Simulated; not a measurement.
# ZrC: response to strain

Aim: deform ZrC (zz strain of +3 %) and compute stress, forces and field gradients with LAPW, PAW and all-electron datasets made for the crystal.

Computed with an electronic-structure code (DFT PBE, scalar-relativistic, unless a step's input says otherwise).

### 1 The structure to begin with

The structure is cubic, space group Fm-3m (No. 225). The conventional cell has a = 4.700 Å, b = 4.700 Å, c = 4.700 Å, α = 90.00°, β = 90.00°, γ = 90.00°. Zr (site symmetry m-3m) has 6 C at 2.35 Å as nearest neighbours. Around C (site symmetry m-3m) lie 6 Zr at 2.35 Å.

Structure file:

```cif
data_structure
_symmetry_space_group_name_H-M 'Fm-3m'
_symmetry_Int_Tables_number 225
_cell_length_a 4.7004
_cell_length_b 4.7004
_cell_length_c 4.7004
_cell_angle_alpha 90.000
_cell_angle_beta 90.000
_cell_angle_gamma 90.000
_cell_volume 103.85
loop_
_atom_site_label
_atom_site_type_symbol
_atom_site_symmetry_multiplicity
_atom_site_Wyckoff_symbol
_atom_site_fract_x
_atom_site_fract_y
_atom_site_fract_z
_atom_site_occupancy
Zr1 Zr 4 b 0.50000 0.00000 0.00000 1
C1 C 4 a 0.00000 0.00000 0.00000 1
```

The file gives the conventional cell by its symmetry; the runs use the cell typed in the input.

Atoms are numbered in the order of the input: Zr1, C2.

### 2 The deformed structure

Space group Fm-3m before, I4/mmm after.

### 3 All-electron LAPW

input.yaml

```yaml
crystal:
  lattice:
    - [0.0, 2.35021, 2.4207163]
    - [2.35021, 0.0, 2.4207163]
    - [2.35021, 2.35021, 0.0]
  atoms:
    - { symbol: Zr, position: [0.5, 0.5, 0.5] }
    - { symbol: C, position: [0.0, 0.0, 0.0] }
kpoints:
  mp_grid: { grid: [15, 15, 15] }
  band_path:
    path:
      - [0.0, 0.0, 0.0]
      - [0.0, 0.5, 0.5]
      - [0.25, 0.75, 0.5]
      - [0.0, 0.5, 0.0]
      - [0.0, 0.0, 0.0]
      - [0.5, 0.5, 0.0]
      - [0.3678244886, 0.6321755114, 0.0]
      - [-0.3678244886, 0.3678244886, 0.0]
      - [0.0, 0.0, 0.0]
    npoints: 5
scf:
  occupations: { method: fermi_dirac, width: 0.05 }
hamiltonian:
  xc: pbe
  pseudopotentials: { kind: all_electron, lapw: { basis_error: 0.00025 } }
output:
  forces: true
  stress: true
  eigenvalues: true
```

Started as:

```sh
> dft run input.yaml --threads 1 --pin off --max-ram 3072MiB --backend cpu --events-out ev --progress --plain --runs-dir out
```

The log of the run:

```text
LAPW: plane waves up to 8.850 Å⁻¹, error target 2.5e-4 eV per atom; small_component_spin mean_spin; C in spheres of 1.053 Å, 6 of its electrons in bands, Dirac shells []; Zr in spheres of 1.297 Å, 30 of its electrons in bands, Dirac shells []
Engine: dft
Pseudopotentials: kind: all_electron
Pseudopotential: Zr, LAPW, valence charge 30, Koelling and Harmon's equation, gaussian nucleus
Pseudopotential: C, LAPW, valence charge 6, Koelling and Harmon's equation, gaussian nucleus
Functional definition: PBE
  parameter kappa = 0.804
  parameter beta = 0.06672455060314922
  exchange = pbe_x(kappa = kappa, mu = beta*pi^2/3)
  correlation = pbe_c(beta = beta)
Crystal: 2 atoms, lattice volume = 26.742 Å³
Basis set: ecut = 298.40020307578277 eV, 331 PW (Γ), exchange–correlation at level 2
Bands: 22, of which v1, the nominal top of the filled ones, is band 18 counted from 1 (17 counted from 0)
Symmetry: 16 space group operations
Space group: I4/mmm (ITA 139), of the structure as read, at distance tolerance 3.0e-5 Å
k-points: 288 of 3375
Non-local potential: Zr, projectors of the file, none
Non-local potential: C, projectors of the file, none
Initial density: superposition of atomic densities (chi_scale 0.1, normalization cell, long waves kept (reshape's long-wave potential 0.00 eV rms))
Initial wavefunctions: plane waves of lowest kinetic energy (no species holds an atomic orbital)
Functional: x = pbe(κ = 0.804, μ = 0.2195149727645171), c = pbe(β = 0.06672455060314922)
iter 1 solved again at ethr=1.58e-2 eV; its pass at ethr=1.00e-1 eV (dr2=5.70e0 eV) is discarded
SCF iter   1: F=—  HF=-98967.552283 eV  |F-HF|=—  |Δ(HF+E_count)|=         —  Δρ=1.20e-1  dr2=5.70e0  ethr=1.58e-2  ⟨swp⟩=2.0  Hψ=41418  notcnv=0
preconditioner: auto → Kerker (q_TF=auto, 2.867 Å⁻¹)  [metal: Δε(μ)=0.054 eV  Ē_g=18.168 eV  σ=0.050 eV  W_gap=0.26  n_scr=14 (ndim 8)  ℏωp=26.9 eV  f_vac=0.000  D(μ)=0.08/eV (n_scr^D=0)]
iter 2 solved again at ethr=1.89e-4 eV; its pass at ethr=1.58e-2 eV (dr2=6.79e-2 eV) is discarded
SCF iter   2: F=—  HF=-98965.671164 eV  |F-HF|=—  |Δ(HF+E_count)|=    1.88e0  Δρ=1.93e-2  dr2=6.76e-2  ethr=1.89e-4  ⟨swp⟩=2.0  Hψ=31952  notcnv=0
SCF iter   3: F=—  HF=-98965.679988 eV  |F-HF|=—  |Δ(HF+E_count)|=         —  Δρ=2.54e-2  dr2=2.64e-1  ethr=1.88e-4  ⟨swp⟩=3.0  Hψ=21355  notcnv=0
the basis was enlarged: its passes take 387.4 KiB over the memory plan, 1 of 1 planned eigensolver slots
SCF iter   4: F=—  HF=-98965.672142 eV  |F-HF|=—  |Δ(HF+E_count)|=   7.85e-3  Δρ=3.34e-3  dr2=1.10e-3  ethr=1.88e-4  ⟨swp⟩=2.0  Hψ=20612  notcnv=0
SCF iter   5: F=—  HF=-98965.669992 eV  |F-HF|=—  |Δ(HF+E_count)|=   2.15e-3  Δρ=1.55e-3  dr2=3.69e-4  ethr=3.06e-6  ⟨swp⟩=3.0  Hψ=20125  notcnv=0
SCF iter   6: F=—  HF=-98965.669810 eV  |F-HF|=—  |Δ(HF+E_count)|=   1.82e-4  Δρ=5.30e-4  dr2=1.05e-4  ethr=1.02e-6  ⟨swp⟩=2.6  Hψ=19954  notcnv=0
SCF iter   7: F=—  HF=-98965.669784 eV  |F-HF|=—  |Δ(HF+E_count)|=   2.58e-5  Δρ=2.14e-4  dr2=1.51e-5  ethr=2.93e-7  ⟨swp⟩=2.0  Hψ=19610  notcnv=0
SCF iter   8: F=—  HF=-98965.669783 eV  |F-HF|=—  |Δ(HF+E_count)|=   1.22e-6  Δρ=7.36e-5  dr2=2.14e-6  ethr=4.20e-8  ⟨swp⟩=2.0  Hψ=19610  notcnv=0
SCF iter   9: F=—  HF=-98965.669782 eV  |F-HF|=—  |Δ(HF+E_count)|=   6.49e-7  Δρ=2.28e-5  dr2=1.76e-7  ethr=5.96e-9  ⟨swp⟩=2.0  Hψ=19613  notcnv=0
SCF iter  10: F=-98965.669782 eV  HF=-98965.669782 eV  |F-HF|=3.35e-10  |Δ(HF+E_count)|=   3.76e-8  Δρ=3.11e-6  dr2=2.54e-9  ethr=4.89e-10  ⟨swp⟩=2.0  Hψ=19613  notcnv=0
SCF 1 converged in 10 iterations: F = -98965.669782 eV  dr2 = 2.54e-9
NSCF: frozen V_eff on 41 k-points
SCF converged after 10 iterations
Free energy (F): -98965.669782 eV
Harris-Foulkes:  -98965.669782 eV  (|F-HF|=3.35e-10)
Internal energy: -98965.667324 eV  (E = F + TS)
E sigma→0 (E₀):  -98965.668553 eV
Entropy (-TS):   -0.002458 eV (-1.229 meV/atom)
Fermi energy:    15.974848 eV
--- Per-component energies (eV) ---
  E_band       = -4584.703363
  E_kinetic    = 102181.959174
  E_xc         = -3257.900923
  E_electrostatic = -197889.725575  (all electrons and nuclei)
  E_smearing   = -0.002458  (= −TS)
  E_closure    = 0.000000  (closes the sum)
  E_atoms      = -98947.444364  (free atoms, spherical and without spin; not in F)
  Σ components = -98965.669782   (vs F -98965.669782, Δ=0.00e0)
  Basis errors (estimates in eV, not in F): energy 9.6e-5 per atom: plane waves 8.4e-5 (4.7e-5 summed), levels above the bands 6.7e-29, relativity 2.0e-8, radial functions 1.2e-5, core shells 8.9e-13; eigenvalues (radial functions only) 7.4e-7; not estimated: angular momenta, meshes, grids; target (lapw.basis_error) 2.5e-4; muffin-tin radii C 1.053 Å, Zr 1.297 Å
--- Forces (eV/Å), atoms counted from 1 ---
  atom   1  Zr     0.00000000     0.00000000     0.00000000
  atom   2  C     -0.00000000     0.00000000    -0.00000000
  max |Σ_I F_I| component: 4.54e-30 eV/Å
--- Stress (GPa, compression-positive) ---
       -1.750070       0.000000       0.000000
        0.000000      -1.750070       0.000000
        0.000000       0.000000     -10.698492
  P = ⅓ Tr σ = -4.7329 GPa (-47.329 kbar)
--- Band table (eV; the first three rows and the last of 288) ---
  k-point 0: bands = ["-382.1250", "-295.0152", "-295.0013", "-295.0013", "-248.6962", "-152.1756", "-152.1756", "-152.1664", "-152.1653", "-152.1529", "-32.2315", "-9.9838", "-9.9533", "-9.9533", "4.7746", "16.8169", "16.8771", "16.9500", "16.9500", "17.1593", "17.1593", "18.4932"]
  k-point 1: bands = ["-382.1250", "-295.0152", "-295.0013", "-295.0013", "-248.6962", "-152.1756", "-152.1756", "-152.1664", "-152.1653", "-152.1529", "-32.2277", "-10.0053", "-9.9713", "-9.9557", "4.8712", "16.1062", "16.2562", "16.3933", "17.2204", "17.3540", "17.6306", "19.0543"]
  k-point 2: bands = ["-382.1250", "-295.0152", "-295.0013", "-295.0013", "-248.6962", "-152.1756", "-152.1756", "-152.1664", "-152.1653", "-152.1529", "-32.2170", "-10.0991", "-9.9879", "-9.9625", "5.1505", "15.1042", "15.4547", "15.5757", "17.5422", "17.6487", "18.0447", "20.1357"]
  k-point 287: bands = ["-382.1250", "-295.0152", "-295.0013", "-295.0013", "-248.6962", "-152.1756", "-152.1756", "-152.1664", "-152.1653", "-152.1529", "-32.1210", "-10.6231", "-10.2041", "-10.1811", "5.9950", "13.6597", "14.2346", "15.8973", "16.2002", "20.5766", "21.3659", "21.4140"]
```

Wall time 29 s (1 thread of Intel Xeon 6975P-C (Granite Rapids), shared host); peak memory 0.77 GiB.

This run gives: pressure -4.73 GPa; no gap.

### 4 PAW on the default files

input.yaml

```yaml
crystal:
  lattice:
    - [0.0, 2.35021, 2.4207163]
    - [2.35021, 0.0, 2.4207163]
    - [2.35021, 2.35021, 0.0]
  atoms:
    - { symbol: Zr, position: [0.5, 0.5, 0.5] }
    - { symbol: C, position: [0.0, 0.0, 0.0] }
kpoints:
  mp_grid: { grid: [15, 15, 15] }
scf:
  occupations: { method: fermi_dirac, width: 0.05 }
hamiltonian:
  xc: pbe
  pseudopotentials: { kind: paw }
output:
  forces: true
  stress: true
  eigenvalues: true
  efg: { contact_densities: true }
```

Started as:

```sh
> dft run input.yaml --threads 1 --pin off --max-ram 3072MiB --backend cpu --events-out ev --progress --plain --runs-dir out
```

The log of the run:

```text
Zr: output.efg is read without spin–orbit coupling, which moves field gradients at and beside such atoms by some per cent and up to a factor of two; PAW files take it under magnetization.noncollinear and magnetization.spin_orbit
[... 1 set-up line as earlier in the session ...]
Pseudopotentials: kind: paw
Pseudopotential: Zr, paw, valence charge 12, recommended cutoff 420 eV (normal)
Pseudopotential: C, paw, valence charge 4, recommended cutoff 420 eV (normal)
[... 5 set-up lines as earlier in the session ...]
Crystal: 2 atoms, lattice volume = 26.742 Å³
Basis set: ecut = 420 eV, 533 PW (Γ), exchange–correlation on 48×48×48 points (8 copies of the dense FFT grid, shifted against one another)
Bands: 12, of which v1, the nominal top of the filled ones, is band 8 counted from 1 (7 counted from 0)
[... 2 set-up lines as earlier in the session ...]
k-points: 288 of 3375
Non-local potential: Zr, projectors of the file, l = 0: 3, l = 1: 2, l = 2: 2, l = 3: 2
Non-local potential: C, projectors of the file, l = 0: 2, l = 1: 2, l = 2: 1
PAW form: soft (Blöchl's): semilocal exchange-correlation on the pseudo side does not see the compensation charge
PAW one-centre angular grid: Zr, 590 points (default); XC on 64 Gauss nodes
PAW one-centre angular grid: C, 110 points (default); XC on 64 Gauss nodes
Initial density: superposition of atomic densities (neutral atoms: chi_scale 0, normalization atom), corrected by the library's trained network
Initial wavefunctions: pseudopotential atomic-orbital guess
[... 1 set-up line as earlier in the session ...]
SCF iter   1: F=—  HF=-4436.471995 eV  |F-HF|=—  |Δ(HF+E_count)|=         —  Δρ=1.66e-3  dr2=7.27e-4  ethr=1.77e-3  ⟨swp⟩=5.0  Hψ=17367  notcnv=0
preconditioner: auto → none  [metal: Δε(μ)=0.060 eV  Ē_g=17.868 eV  σ=0.050 eV  W_gap=0.28  n_scr=8 (ndim 8)  ℏωp=26.9 eV  f_vac=0.000  D(μ)=0.29/eV (n_scr^D=0)  sad-step TF]
SCF iter   2: F=—  HF=-4436.471503 eV  |F-HF|=—  |Δ(HF+E_count)|=   4.93e-4  Δρ=9.73e-4  dr2=2.83e-4  ethr=4.54e-6  ⟨swp⟩=2.4  Hψ=7410  notcnv=0
SCF iter   3: F=—  HF=-4436.471472 eV  |F-HF|=—  |Δ(HF+E_count)|=   3.03e-5  Δρ=2.55e-4  dr2=1.42e-5  ethr=1.77e-6  ⟨swp⟩=2.0  Hψ=4412  notcnv=0
SCF iter   4: F=—  HF=-4436.471467 eV  |F-HF|=—  |Δ(HF+E_count)|=   5.43e-6  Δρ=7.43e-5  dr2=1.06e-6  ethr=8.87e-8  ⟨swp⟩=2.1  Hψ=5646  notcnv=0
iter 5 did not close the SCF: its close was put off for the readings that it lacked (scf_convergence_deferred on its scf_iter line)
SCF iter   5: F=-4436.471466 eV  HF=-4436.471466 eV  |F-HF|=2.01e-9  |Δ(HF+E_count)|=   2.94e-7  Δρ=9.62e-6  dr2=1.21e-8  ethr=6.64e-9  ⟨swp⟩=2.0  Hψ=5735  notcnv=0
SCF iter   6: F=-4436.471466 eV  HF=-4436.471466 eV  |F-HF|=1.25e-9  |Δ(HF+E_count)|=   7.06e-9  Δρ=3.62e-6  dr2=1.95e-9  ethr=7.57e-11  ⟨swp⟩=2.0  Hψ=10914  notcnv=0
SCF 1 converged in 6 iterations: F = -4436.471466 eV  dr2 = 1.95e-9
SCF converged after 6 iterations
Free energy (F): -4436.471466 eV
Harris-Foulkes:  -4436.471466 eV  (|F-HF|=1.25e-9)
Internal energy: -4436.469010 eV  (E = F + TS)
E sigma→0 (E₀):  -4436.470238 eV
Entropy (-TS):   -0.002457 eV (-1.228 meV/atom)
Fermi energy:    14.370762 eV
--- Per-component energies (eV) ---
  E_band       = -57.028798
  E_kinetic    = 420.635928
  E_local      = -610.532862  (includes V_loc(G=0)·N_el)
  E_nonlocal   = 104.279835
  E_hartree    = 182.923493
  E_xc         = -210.830149
  E_vxc        = -251.968810  (∫ρ·V_xc dr)
  E_paw        = -3051.892341  (= ΣΔE_a)
  E_vpaw       = -85.288987  (= ΣTr[D̂ρ^β])
  E_aug_tail   = 0.000031  (compensation charges beyond the density's cutoff)
  E_ewald      = -1271.052945
  E_smearing   = -0.002457  (= −TS)
  E_closure    = 0.000000  (closes the sum)
  Σ components = -4436.471466   (vs F -4436.471466, Δ=0.00e0)
--- Forces (eV/Å), atoms counted from 1 ---
  atom   1  Zr     0.00000000     0.00000000     0.00000000
  atom   2  C     -0.00000000     0.00000000     0.00000000
  max |Σ_I F_I| component: 2.21e-29 eV/Å
--- Stress (GPa, compression-positive) ---
       -1.812249       0.000000       0.000000
        0.000000      -1.812249       0.000000
        0.000000       0.000000     -10.755459
  P = ⅓ Tr σ = -4.7933 GPa (-47.933 kbar)
--- PAW observables at the nuclei: V_zz in 10²¹ V/m², potentials from the cell's mean, atoms counted from 1 ---
  atom   1  Zr V_zz =    +4.415329   η = 0.0000   by run symmetry: allowed
            electrostatic potential = -5929.153987 V   contact ρ = 490519.324562 e/Å³
  atom   2  C  V_zz =    +0.366560   η = 0.0000   by run symmetry: allowed
            electrostatic potential = -422.977687 V   contact ρ = 869.757226 e/Å³
--- Band table (eV; the first three rows and the last of 288) ---
  k-point 0: bands = ["-33.8367", "-11.5883", "-11.5575", "-11.5575", "3.1697", "15.2129", "15.2734", "15.3457", "15.3457", "15.5555", "15.5555", "16.8897"]
  k-point 1: bands = ["-33.8329", "-11.6097", "-11.5756", "-11.5599", "3.2664", "14.5020", "14.6521", "14.7891", "15.6166", "15.7502", "16.0267", "17.4508"]
  k-point 2: bands = ["-33.8222", "-11.7034", "-11.5922", "-11.5667", "3.5458", "13.5000", "13.8504", "13.9713", "15.9384", "16.0448", "16.4408", "18.5322"]
  k-point 287: bands = ["-33.7261", "-12.2275", "-11.8083", "-11.7853", "4.3892", "12.0555", "12.6308", "14.2933", "14.5964", "18.9729", "19.7600", "19.8083"]
```

It took 3.4 s on 1 thread of Intel Xeon 6975P-C (Granite Rapids), shared host; peak memory 0.47 GiB.

This run gives: pressure -4.79 GPa; no gap; Vzz Zr1 4.42 (η = 0.00), C2 0.37 (η = 0.00) (10²¹ V/m²).

[end of part 1 of 2]
